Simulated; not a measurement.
**ZnS: response to strain**

ZnS is deformed so: equal xx and yy strain of -3 %. What stress and forces result, by LAPW, PAW and all-electron datasets made for the crystal?

Program: an electronic-structure code. Level of theory: DFT PBE, scalar-relativistic. These are calculated values, not measurements.

**1. The structure to begin with**

It takes space group F-43m (No. 216, cubic). The conventional cell has a = 5.409 Å, b = 5.409 Å, c = 5.409 Å, α = 90.00°, β = 90.00°, γ = 90.00°. Around Zn (site symmetry -43m) lie 4 S at 2.34 Å. Around S (site symmetry -43m) lie 4 Zn at 2.34 Å.

Coordinates:

```
Zn S
1.0
     0.00000    2.70465    2.70465
     2.70465    0.00000    2.70465
     2.70465    2.70465    0.00000
Zn S
1 1
Direct
  0.00000 0.00000 0.00000
  0.75000 0.75000 0.75000
```

Atoms are numbered in the order of the input: Zn1, S2.

**2. After the deformation**

Space group F-43m before, I-4m2 after.

**3. LAPW, all electrons**

The input, input.yaml:

```yaml
crystal:
  lattice:
    - [0.0, 2.6235105, 2.70465]
    - [2.6235105, 0.0, 2.70465]
    - [2.6235105, 2.6235105, 0.0]
  atoms:
    - { symbol: Zn, position: [0.0, 0.0, 0.0] }
    - { symbol: S, position: [0.75, 0.75, 0.75] }
kpoints:
  mp_grid: { grid: [8, 8, 8] }
  band_path:
    path:
      - [0.0, 0.0, 0.0]
      - [0.5, 0.0, 0.5]
      - [0.75, 0.25, 0.5]
      - [0.5, 0.5, 0.5]
      - [0.0, 0.0, 0.0]
      - [0.5, 0.5, 0.0]
      - [0.6323875, 0.6323875, 0.264775]
      - [0.3676125, 0.3676125, 0.735225]
      - [0.0, 0.0, 0.0]
    npoints: 5
scf:
  occupations: { method: fermi_dirac, width: 0.01 }
hamiltonian:
  xc: pbe
  pseudopotentials: { kind: all_electron, lapw: { basis_error: 0.00025 } }
output:
  forces: true
  stress: true
  eigenvalues: true
```

Launch:

```sh
$ dft run input.yaml --threads 1 --pin off --max-ram 3072MiB --backend cpu --events-out ev --progress --plain --runs-dir out
```

The program printed (excerpt; [...] marks lines left out):

```text
LAPW: plane waves up to 9.537 Å⁻¹, error target 2.5e-4 eV per atom; small_component_spin mean_spin; S in spheres of 1.029 Å, 14 of its electrons in bands, Dirac shells []; Zn in spheres of 1.267 Å, 20 of its electrons in bands, Dirac shells []
[...]
Pseudopotentials: kind: all_electron
Pseudopotential: Zn, LAPW, valence charge 20, Koelling and Harmon's equation, gaussian nucleus
Pseudopotential: S, LAPW, valence charge 14, Koelling and Harmon's equation, gaussian nucleus
Functional definition: PBE
[...]
Crystal: 2 atoms, lattice volume = 37.231 Å³
Basis set: ecut = 346.56375504643523 eV, 533 PW (Γ), exchange–correlation at level 2
Bands: 21, of which v1, the nominal top of the filled ones, is band 17 counted from 1 (16 counted from 0)
Symmetry: 8 space group operations
Space group: I-4m2 (ITA 119), of the structure as read, at distance tolerance 3.3e-5 Å
k-points: 59 of 512 (time reversal used)
[...]
SCF iter   1: F=—  HF=-59737.709941 eV  |F-HF|=—  |Δ(HF+E_count)|=         —  Δρ=4.21e-2  dr2=1.04e0  ethr=3.04e-3  ⟨swp⟩=2.0  Hψ=8451  notcnv=0
[...]
the basis was enlarged: its passes take 536.4 KiB over the memory plan, 1 of 1 planned eigensolver slots
[...]
SCF iter   7: F=-59737.274354 eV  HF=-59737.274354 eV  |F-HF|=1.06e-8  |Δ(HF+E_count)|=   2.93e-6  Δρ=4.89e-6  dr2=8.21e-9  ethr=4.27e-9  ⟨swp⟩=3.0  Hψ=3685  notcnv=0
[...]
NSCF: frozen V_eff on 41 k-points
SCF converged after 7 iterations
Free energy (F): -59737.274354 eV
[...]
E sigma→0 (E₀):  -59737.274354 eV
Fermi energy:    9.384550 eV
[...]
--- Forces (eV/Å), atoms counted from 1 ---
  atom   1  Zn     0.00000000     0.00000000     0.00000000
  atom   2  S     -0.00000000    -0.00000000     0.00000000
[...]
--- Stress (GPa, compression-positive) ---
        7.016743      -0.000000      -0.000000
       -0.000000       7.016743       0.000000
       -0.000000       0.000000       5.785130
  P = ⅓ Tr σ = 6.6062 GPa (66.062 kbar)
--- Band table (eV; the first three rows and the last of 59) ---
  k-point 0: bands = ["-196.5833", "-141.3563", "-141.3506", "-141.3506", "-116.8366", "-71.0079", "-71.0079", "-70.9992", "-5.3809", "1.5866", "1.6065", "1.6065", "2.1631", "2.1761", "8.0992", "8.2183", "8.2183", "10.5438", "14.5007", "14.5114", "14.5114"]
[...]
```

It took 22 s on 1 thread of Intel Xeon 6975P-C (Granite Rapids), shared host; peak memory 0.38 GiB.

In short: pressure 6.61 GPa; gap 2.33 eV, direct at Γ.

**4. Frozen-core PAW**

The input, input.yaml:

```yaml
crystal:
  lattice:
    - [0.0, 2.6235105, 2.70465]
    - [2.6235105, 0.0, 2.70465]
    - [2.6235105, 2.6235105, 0.0]
  atoms:
    - { symbol: Zn, position: [0.0, 0.0, 0.0] }
    - { symbol: S, position: [0.75, 0.75, 0.75] }
kpoints:
  mp_grid: { grid: [8, 8, 8] }
scf:
  occupations: { method: fermi_dirac, width: 0.01 }
hamiltonian:
  xc: pbe
  pseudopotentials: { kind: paw }
output:
  forces: true
  stress: true
  eigenvalues: true
  efg: { contact_densities: true }
```

Launch:

```sh
$ dft run input.yaml --threads 1 --pin off --max-ram 3072MiB --backend cpu --events-out ev --progress --plain --runs-dir out
```

The program printed (excerpt; [...] marks lines left out):

```text
[...]
Pseudopotentials: kind: paw
Pseudopotential: Zn, paw, valence charge 12, recommended cutoff 420 eV (normal)
Pseudopotential: S, paw, valence charge 6, recommended cutoff 420 eV (normal)
Functional definition: PBE
[...]
Crystal: 2 atoms, lattice volume = 37.231 Å³
Basis set: ecut = 420 eV, 733 PW (Γ), exchange–correlation on 54×54×50 points (8 copies of the dense FFT grid, shifted against one another)
Bands: 13, of which v1, the nominal top of the filled ones, is band 9 counted from 1 (8 counted from 0)
Symmetry: 8 space group operations
Space group: I-4m2 (ITA 119), of the structure as read, at distance tolerance 3.3e-5 Å
k-points: 59 of 512 (time reversal used)
[...]
SCF iter   1: F=—  HF=-4222.671692 eV  |F-HF|=—  |Δ(HF+E_count)|=         —  Δρ=5.60e-4  dr2=1.20e-4  ethr=1.77e-3  ⟨swp⟩=6.2  Hψ=4825  notcnv=0
[...]
Fermi energy:    7.769640 eV
[...]
--- Forces (eV/Å), atoms counted from 1 ---
  atom   1  Zn    -0.00000000    -0.00000000     0.00000000
  atom   2  S      0.00000000     0.00000000     0.00000000
[...]
--- Stress (GPa, compression-positive) ---
        7.011678       0.000000      -0.000000
        0.000000       7.011678       0.000000
       -0.000000       0.000000       5.779459
  P = ⅓ Tr σ = 6.6009 GPa (66.009 kbar)
--- PAW observables at the nuclei: V_zz in 10²¹ V/m², potentials from the cell's mean, atoms counted from 1 ---
  atom   1  Zn V_zz =    -0.589410   η = 0.0000   by run symmetry: allowed
            electrostatic potential = -3942.326624 V   contact ρ = 166605.370898 e/Å³
  atom   2  S  V_zz =    +0.672010   η = 0.0000   by run symmetry: allowed
            electrostatic potential = -1633.847407 V   contact ρ = 19764.420694 e/Å³
--- Band table (eV; the first three rows and the last of 59) ---
  k-point 0: bands = ["-6.9978", "-0.0285", "-0.0080", "-0.0080", "0.5502", "0.5623", "6.4859", "6.6053", "6.6053", "8.9271", "12.8840", "12.8946", "12.8946"]
[...]
```

Run time: 3.5 s. Hardware: 1 thread of Intel Xeon 6975P-C (Granite Rapids), shared host; peak memory 0.39 GiB.

Read from it: pressure 6.60 GPa; gap on the k mesh 2.32 eV; Vzz Zn1 -0.59 (η = 0.00), S2 0.67 (η = 0.00) (10²¹ V/m²).

**5. All-electron PAW on datasets made for the crystal**

input.yaml: that of step 4 with these lines changed.

```diff
@@ -14,3 +14,3 @@
   xc: pbe
-  pseudopotentials: { kind: paw }
+  pseudopotentials: { kind: all_electron, datasets: crystal }
 output:
```

Launch:

```sh
$ dft run input.yaml --threads 1 --pin off --max-ram 3072MiB --backend cpu --events-out ev --progress --plain --runs-dir out
```

The program printed (excerpt; [...] marks lines left out):

```text
[...]
Pseudopotentials: kind: all_electron
Pseudopotential: Zn, paw, valence charge 20, recommended cutoff 300 eV (normal), Koelling and Harmon's equation, gaussian nucleus
Pseudopotential: S, paw, valence charge 6, recommended cutoff 300 eV (normal), Koelling and Harmon's equation, gaussian nucleus
Functional definition: PBE
[...]
Crystal: 2 atoms, lattice volume = 37.231 Å³
Basis set: ecut = 300 eV, 427 PW (Γ), exchange–correlation on 48×48×48 points (8 copies of the dense FFT grid, shifted against one another)
Bands: 13, of which v1, the nominal top of the filled ones, is band 9 counted from 1 (8 counted from 0)
Symmetry: 8 space group operations
Space group: I-4m2 (ITA 119), of the structure as read, at distance tolerance 3.3e-5 Å
k-points: 59 of 512 (time reversal used)
[...]
--- Forces (eV/Å), atoms counted from 1 ---
  atom   1  Zn    -0.00000000     0.00000000     0.00000000
  atom   2  S      0.00000000    -0.00000000    -0.00000000
[...]
--- Stress (GPa, compression-positive) ---
        7.015513      -0.000000      -0.000000
        0.000000       7.015513       0.000000
       -0.000000       0.000000       5.783809
  P = ⅓ Tr σ = 6.6049 GPa (66.049 kbar)
  It holds what live shells' own plane waves past their cutoff add
--- PAW observables at the nuclei: V_zz in 10²¹ V/m², potentials from the cell's mean, atoms counted from 1 ---
  atom   1  Zn V_zz =    -0.592736   η = 0.0000   by run symmetry: allowed
            electrostatic potential = -3942.250527 V   contact ρ = 166676.708433 e/Å³
  atom   2  S  V_zz =    +0.667121   η = 0.0000   by run symmetry: allowed
            electrostatic potential = -1633.689100 V   contact ρ = 19782.512561 e/Å³
--- Band table (eV; the first three rows and the last of 59) ---
  k-point 0: bands = ["-5.3808", "1.5864", "1.6063", "1.6063", "2.1628", "2.1759", "8.0993", "8.2184", "8.2184", "10.5440", "14.5007"]
[...]
```

It took 12 s on 1 thread of Intel Xeon 6975P-C (Granite Rapids), shared host; peak memory 0.58 GiB.

In short: pressure 6.60 GPa; gap on the k mesh 2.33 eV; Vzz Zn1 -0.59 (η = 0.00), S2 0.67 (η = 0.00) (10²¹ V/m²).

**6. Stress and forces compared**

Stress (GPa, compression positive):

```tsv
method	xx	yy	zz	yz	xz	xy
LAPW	7.02	7.02	5.79	0.00	0.00	0.00
PAW	7.01	7.01	5.78	0.00	0.00	0.00
crystal datasets	7.02	7.02	5.78	0.00	0.00	0.00
```

| method | pressure (GPa) | gap on the k mesh (eV) | Vzz Zn1 (10²¹ V/m²) | Vzz S2 (10²¹ V/m²) | SCF cycles, all passes |
| --- | --- | --- | --- | --- | --- |
| LAPW | 6.61 | 2.33 | – | – | 7 |
| PAW | 6.60 | 2.32 | -0.59 | 0.67 | 6 |
| crystal datasets | 6.60 | 2.33 | -0.59 | 0.67 | 8 |

**7. Results**

```
                                 quantity                                           value
                                 pressure  LAPW 6.61, PAW 6.60, crystal datasets 6.60 GPa
largest shear or deviatoric stress (LAPW)                                        0.82 GPa
```

**Reading.** The largest part of the stress beyond the pressure is 0.82 GPa in size, in the zz component; the atoms are carried along and not relaxed. No run of the undeformed cell stands beside it, so the pressure holds what the given cell had before the change. PAW: stress within 0.01 GPa of LAPW. Crystal datasets: stress within 0.01 GPa of LAPW.
